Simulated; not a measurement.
# C4H6F4: single points with varied inputs

Aim: run C4H6F4 under a spread of inputs, and see what each costs and gives.

The runs use an electronic-structure code, Gaussian basis; the settings change from run to run.

## 1. The geometry

An earlier PBE0-D4 in a triple-zeta def2 set relaxation fixed the geometry.

SMILES `FC[C@@H](F)[C@H](F)CF`, 14 atoms, charge 0, spin multiplicity 1.

Atoms are counted from 1 here; the program's logs count them from 0.

Bond lengths: F1–C2 1.376 Å, C2–C3 1.506 Å, C2–H9 1.092 Å, C2–H10 1.094 Å, C3–F4 1.384 Å, C3–C5 1.513 Å, C3–H11 1.096 Å, C5–F6 1.384 Å, C5–C7 1.506 Å, C5–H12 1.096 Å, C7–F8 1.376 Å, C7–H13 1.092 Å, C7–H14 1.094 Å. Angles: F1–C2–C3 109.7°, F1–C2–H9 108.8°, F1–C2–H10 108.5°, C3–C2–H9 110.2°, C3–C2–H10 110.1°, H9–C2–H10 109.5°, C2–C3–F4 109.3°, C2–C3–C5 112.2°, C2–C3–H11 109.3°, F4–C3–C5 110.0°, F4–C3–H11 107.2°, C5–C3–H11 108.8°, C3–C5–F6 110.0°, C3–C5–C7 112.2°, C3–C5–H12 108.8°, F6–C5–C7 109.3°, F6–C5–H12 107.2°, C7–C5–H12 109.3° and more.

## 2. PBE/aug-pcseg-2

Set apart from the defaults: relativity set to none.

The input, in.yaml:

```yaml
crystal:
  periodic: [false, false, false]
  atoms:
    - {symbol: F, position_ang: [-1.590384, -1.489973, 2.082551]}
    - {symbol: C, position_ang: [-0.864908, -0.396157, 1.669256]}
    - {symbol: C, position_ang: [-0.447440, -0.576554, 0.233932]}
    - {symbol: F, position_ang: [-1.561342, -0.478445, -0.581498]}
    - {symbol: C, position_ang: [0.594339, 0.435714, -0.190633]}
    - {symbol: F, position_ang: [0.225229, 1.700049, 0.234274]}
    - {symbol: C, position_ang: [0.797289, 0.452402, -1.682446]}
    - {symbol: F, position_ang: [1.928587, 1.173400, -1.988861]}
    - {symbol: H, position_ang: [-1.485360, 0.496143, 1.772761]}
    - {symbol: H, position_ang: [0.018538, -0.303156, 2.308611]}
    - {symbol: H, position_ang: [-0.036350, -1.584272, 0.100749]}
    - {symbol: H, position_ang: [1.544008, 0.193297, 0.300887]}
    - {symbol: H, position_ang: [-0.059198, 0.916955, -2.174883]}
    - {symbol: H, position_ang: [0.923992, -0.568602, -2.055801]}
basis:
  gaussian: {orbitals: aug-pcseg-2}
hamiltonian: {xc: {name: PBE}, pseudopotentials: {relativity: none}}
output: {forces: true}
```

Run with:

```console
$ dft run in.yaml --threads 2 --pin off --events-out ev --progress --plain --max-ram 32768MiB --backend cuda --devices 0, --max-vram 18GiB
```

The program printed, shortened:

```text
Functional definition: PBE
  name "PBE"
  cite "Perdew, Burke & Ernzerhof, Phys. Rev. Lett. 77, 3865 (1996) doi:10.1103/PhysRevLett.77.3865"
  parent pbe
[...]
1966 factors; their error is unknown
[...]
mean field -15103.53098210 eV, -555.0445260514 hartree, gradient 3.4e-5 eV, S^2 0.000000; 0 other end points of the search recorded, 0 dependent functions left out
[...]
reference -15103.53105781 eV, -555.0445288334 hartree; 33, 33 occupied and 473, 473 virtual orbitals, 1966 factors
Total energy: -15103.53105781 eV, -555.0445288334 hartree
Atom 0 at    -1.590384    -1.489973     2.082551 Å, force    -0.415440    -0.587994     0.265434 eV/Å
Atom 1 at    -0.864908    -0.396157     1.669256 Å, force     0.229639     0.285062    -0.055258 eV/Å
Atom 2 at    -0.447440    -0.576554     0.233932 Å, force     0.329382    -0.046922     0.227391 eV/Å
Atom 3 at    -1.561342    -0.478445    -0.581498 Å, force    -0.647868     0.016630    -0.456427 eV/Å
Atom 4 at     0.594339     0.435714    -0.190633 Å, force     0.122513    -0.368282    -0.108323 eV/Å
Atom 5 at     0.225229     1.700049     0.234274 Å, force    -0.170921     0.735611     0.240773 eV/Å
Atom 6 at     0.797289     0.452402    -1.682446 Å, force    -0.278541    -0.240019     0.042377 eV/Å
Atom 7 at     1.928587     1.173400    -1.988861 Å, force     0.618896     0.401071    -0.211872 eV/Å
Atom 8 at    -1.485360     0.496143     1.772761 Å, force    -0.127450     0.215299     0.033564 eV/Å
Atom 9 at     0.018538    -0.303156     2.308611 Å, force     0.199993     0.045339     0.154323 eV/Å
Atom 10 at    -0.036350    -1.584272     0.100749 Å, force     0.107414    -0.237670    -0.019667 eV/Å
Atom 11 at     1.544008     0.193297     0.300887 Å, force     0.227670    -0.070188     0.107907 eV/Å
Atom 12 at    -0.059198     0.916955    -2.174883 Å, force    -0.203283     0.088539    -0.120659 eV/Å
Atom 13 at     0.923992    -0.568602    -2.055801 Å, force     0.007997    -0.236477    -0.099563 eV/Å
Dipole moment:     0.243284    -0.223507     0.064060 e Å
```

Run time: 18 s. Hardware: 1 × H100 (card shared with other runs) with 2 threads of AMD EPYC 7R13, shared host; peak host memory 1.1 GiB.

Largest force 0.793 eV/Å, dipole 1.62 D.

## 3. HF/STO-3G

Options: charge +1, multiplicity 2, atoms shaken by 0.03 Å.

The input, in.yaml:

```yaml
crystal:
  periodic: [false, false, false]
  atoms:
    - {symbol: F, position_ang: [-1.530173, -1.456271, 2.078646]}
    - {symbol: C, position_ang: [-0.855038, -0.351141, 1.692688]}
    - {symbol: C, position_ang: [-0.399025, -0.614148, 0.253106]}
    - {symbol: F, position_ang: [-1.588889, -0.474115, -0.520959]}
    - {symbol: C, position_ang: [0.659261, 0.410469, -0.179390]}
    - {symbol: F, position_ang: [0.186844, 1.669903, 0.225284]}
    - {symbol: C, position_ang: [0.781498, 0.447029, -1.685883]}
    - {symbol: F, position_ang: [1.933497, 1.186738, -1.972627]}
    - {symbol: H, position_ang: [-1.480672, 0.440096, 1.737341]}
    - {symbol: H, position_ang: [0.037278, -0.324042, 2.340074]}
    - {symbol: H, position_ang: [-0.040546, -1.549448, 0.111461]}
    - {symbol: H, position_ang: [1.532898, 0.157870, 0.333404]}
    - {symbol: H, position_ang: [-0.088470, 0.872658, -2.194337]}
    - {symbol: H, position_ang: [0.936370, -0.563132, -2.044066]}
basis:
  gaussian: {orbitals: STO-3G}
total_charge: 1
magnetization: {spin_polarized: true, initial_magnetization: 1}
hamiltonian: {xc: {name: HF}}
```

Run with:

```console
$ dft run in.yaml --threads 2 --pin off --events-out ev --progress --plain --max-ram 32768MiB --backend cpu
```

The program printed, shortened:

```text
Functional definition: HF
  name "HF"
  cite "Fock, Z. Phys. 61, 126 (1930) doi:10.1007/BF01340294"
  parent pbe
[...]
675 factors; integrals over basis functions are off by at most 4.7e-5 eV
[...]
mean field -14827.44381775 eV, -544.8985098998 hartree, gradient 2.7e-6 eV, S^2 0.754199; 7 other end points of the search recorded, 0 dependent functions left out
reference -14827.44381775 eV, -544.8985098998 hartree; 33, 32 occupied and 13, 14 virtual orbitals, 675 factors
Total energy: -14827.44381775 eV, -544.8985098998 hartree
```

Run time: 6 s. Hardware: 2 threads of AMD EPYC 7R13, shared host.

⟨S²⟩ 0.754.

## 4. r2SCAN50/6-31++G**

Set apart from the defaults: charge -1, multiplicity 2, restricted open-shell orbitals, relativity set to none, high accuracy.

The input, in.yaml:

```yaml
crystal:
  periodic: [false, false, false]
  atoms:
    - {symbol: F, position_ang: [-1.590384, -1.489973, 2.082551]}
    - {symbol: C, position_ang: [-0.864908, -0.396157, 1.669256]}
    - {symbol: C, position_ang: [-0.447440, -0.576554, 0.233932]}
    - {symbol: F, position_ang: [-1.561342, -0.478445, -0.581498]}
    - {symbol: C, position_ang: [0.594339, 0.435714, -0.190633]}
    - {symbol: F, position_ang: [0.225229, 1.700049, 0.234274]}
    - {symbol: C, position_ang: [0.797289, 0.452402, -1.682446]}
    - {symbol: F, position_ang: [1.928587, 1.173400, -1.988861]}
    - {symbol: H, position_ang: [-1.485360, 0.496143, 1.772761]}
    - {symbol: H, position_ang: [0.018538, -0.303156, 2.308611]}
    - {symbol: H, position_ang: [-0.036350, -1.584272, 0.100749]}
    - {symbol: H, position_ang: [1.544008, 0.193297, 0.300887]}
    - {symbol: H, position_ang: [-0.059198, 0.916955, -2.174883]}
    - {symbol: H, position_ang: [0.923992, -0.568602, -2.055801]}
basis:
  gaussian: {orbitals: "6-31++G**"}
total_charge: -1
magnetization: {spin_polarized: false, initial_magnetization: 1}
hamiltonian: {xc: {name: r2SCAN50}, pseudopotentials: {relativity: none}}
accuracy: high
output: {forces: true}
```

Launched as before.

The program printed, shortened:

```text
Functional definition: r2SCAN50
  name "r2SCAN50"
  cite "Bursch, Neugebauer, Ehlert & Grimme, J. Chem. Phys. 156, 134105 (2022) doi:10.1063/5.0086040"
  cite "Furness, Kaplan, Ning, Perdew & Sun, J. Phys. Chem. Lett. 11, 8208 (2020) doi:10.1021/acs.jpclett.0c02405"
  cite "Furness, Kaplan, Ning, Perdew & Sun, J. Phys. Chem. Lett. 11, 9248 (2020) doi:10.1021/acs.jpclett.0c03077"
  parent r2scan
[...]
4130 factors; integrals over basis functions are off by at most 8.6e-9 eV
[...]
mean field -15102.61220289 eV, -555.0107615380 hartree, gradient 8.8e-8 eV, S^2 0.750000; 6 other end points of the search recorded, 0 dependent functions left out
[...]
reference -15102.61221168 eV, -555.0107618609 hartree; 34, 33 occupied and 154, 155 virtual orbitals, 4130 factors
Total energy: -15102.61221168 eV, -555.0107618609 hartree
[...]
Atom 4 at     0.594339     0.435714    -0.190633 Å, force    -0.019031    -0.360844    -0.082886 eV/Å
Atom 5 at     0.225229     1.700049     0.234274 Å, force    -0.005644     0.014400    -0.004014 eV/Å
Atom 6 at     0.797289     0.452402    -1.682446 Å, force    -0.274346    -0.122981     0.114278 eV/Å
Atom 7 at     1.928587     1.173400    -1.988861 Å, force    -0.211323    -0.000402     0.012278 eV/Å
Atom 8 at    -1.485360     0.496143     1.772761 Å, force     0.108394    -0.273417     0.001119 eV/Å
Atom 9 at     0.018538    -0.303156     2.308611 Å, force    -0.154870    -0.114697    -0.147654 eV/Å
Atom 10 at    -0.036350    -1.584272     0.100749 Å, force    -0.026223     0.193004     0.000871 eV/Å
Atom 11 at     1.544008     0.193297     0.300887 Å, force    -0.186304     0.002231    -0.056839 eV/Å
Atom 12 at    -0.059198     0.916955    -2.174883 Å, force     0.267783    -0.072178     0.097943 eV/Å
Atom 13 at     0.923992    -0.568602    -2.055801 Å, force     0.062479     0.199504     0.123318 eV/Å
Dipole moment:    -1.302888     1.196964    -0.343073 e Å
```

Wall time 2 min (2 threads of AMD EPYC 7R13, shared host); peak memory 1.9 GiB.

Largest force 0.371 eV/Å.

## 5. RPBE/aug-cc-pVTZ

Set apart from the defaults: multiplicity 3, a grid of angular degree 47.

Edit in.yaml of step 4 so:

```diff
@@ -18,7 +18,4 @@
 basis:
-  gaussian: {orbitals: "6-31++G**"}
-total_charge: -1
-magnetization: {spin_polarized: false, initial_magnetization: 1}
-hamiltonian: {xc: {name: r2SCAN50}, pseudopotentials: {relativity: none}}
-accuracy: high
-output: {forces: true}
+  gaussian: {orbitals: aug-cc-pVTZ, final_grid: {core_spheres: 20, valence_spheres: 16, degree: 47}}
+magnetization: {spin_polarized: true, initial_magnetization: 2}
+hamiltonian: {xc: {name: RPBE}}
```

Run with:

```console
$ dft run in.yaml --threads 2 --pin off --events-out ev --progress --plain --max-ram 32768MiB --backend cuda --devices 0, --max-vram 18GiB
```

The program printed, shortened:

```text
Functional definition: RPBE
  name "RPBE"
  cite "Hammer, Hansen & Nørskov, Phys. Rev. B 59, 7413 (1999) doi:10.1103/PhysRevB.59.7413"
  cite "Perdew, Burke & Ernzerhof, Phys. Rev. Lett. 77, 3865 (1996) doi:10.1103/PhysRevLett.77.3865"
[...]
1996 factors; their error is unknown
[...]
mean field -15110.36985232 eV, -555.2958498962 hartree, gradient 1.8e-5 eV, S^2 2.001157; 10 other end points of the search recorded, 0 dependent functions left out
reference -15110.36991474 eV, -555.2958521902 hartree; 34, 32 occupied and 472, 474 virtual orbitals, 1996 factors
Total energy: -15110.36991474 eV, -555.2958521902 hartree
```

Run time: 33 s. Hardware: 1 × H100 (card shared with other runs) with 2 threads of AMD EPYC 7R13, shared host; peak host memory 1.6 GiB.

⟨S²⟩ 2.001.

## 6. SVWN5/6-31++G**

This run has multiplicity 3, atoms shaken by 0.15 Å, the search for lower states set to off.

The input, in.yaml:

```yaml
crystal:
  periodic: [false, false, false]
  atoms:
    - {symbol: F, position_ang: [-1.592581, -1.534593, 2.002338]}
    - {symbol: C, position_ang: [-0.880932, -0.435970, 1.689518]}
    - {symbol: C, position_ang: [-0.470368, -0.709507, 0.106732]}
    - {symbol: F, position_ang: [-1.652783, -0.545011, -0.580799]}
    - {symbol: C, position_ang: [0.561260, 0.531860, -0.264715]}
    - {symbol: F, position_ang: [0.473446, 1.610432, -0.100042]}
    - {symbol: C, position_ang: [0.732549, 0.689403, -2.035263]}
    - {symbol: F, position_ang: [2.028888, 1.123513, -2.009491]}
    - {symbol: H, position_ang: [-1.527908, 0.508153, 1.860246]}
    - {symbol: H, position_ang: [0.212722, -0.493958, 2.417550]}
    - {symbol: H, position_ang: [0.042016, -1.671376, 0.110460]}
    - {symbol: H, position_ang: [1.631939, 0.259953, 0.421350]}
    - {symbol: H, position_ang: [0.178077, 0.581177, -2.156246]}
    - {symbol: H, position_ang: [0.967194, -0.520233, -2.103496]}
basis:
  gaussian: {orbitals: "6-31++G**"}
magnetization: {spin_polarized: true, initial_magnetization: 2}
hamiltonian: {xc: {name: SVWN5}}
scf: {lower_state_search: off}
```

Run with:

```console
$ dft run in.yaml --threads 2 --pin off --events-out ev --progress --plain --max-ram 32768MiB --backend cpu
```

The program printed, shortened:

```text
Functional definition: SVWN5
  name "SVWN5"
  cite "Dirac, Proc. Camb. Phil. Soc. 26, 376 (1930) doi:10.1017/S0305004100016108"
  cite "Slater, Phys. Rev. 81, 385 (1951) doi:10.1103/PhysRev.81.385"
  cite "Vosko, Wilk & Nusair, Can. J. Phys. 58, 1200 (1980) doi:10.1139/p80-159"
[...]
1756 factors; their error is unknown
[...]
mean field -14977.58636397 eV, -550.4161467031 hartree, gradient 8.9e-6 eV, S^2 2.002088; 0 other end points of the search recorded, 0 dependent functions left out
reference -14977.58643364 eV, -550.4161492635 hartree; 34, 32 occupied and 154, 156 virtual orbitals, 1756 factors
Total energy: -14977.58643364 eV, -550.4161492635 hartree
Checks for a lower state left out: stability, starts, cluster_reference, orbital_swaps, neighbouring_geometries, increment
```

It took 2.7 s on 2 threads of AMD EPYC 7R13, shared host.

⟨S²⟩ 2.002.

(Part 1 of 2 ends here.)
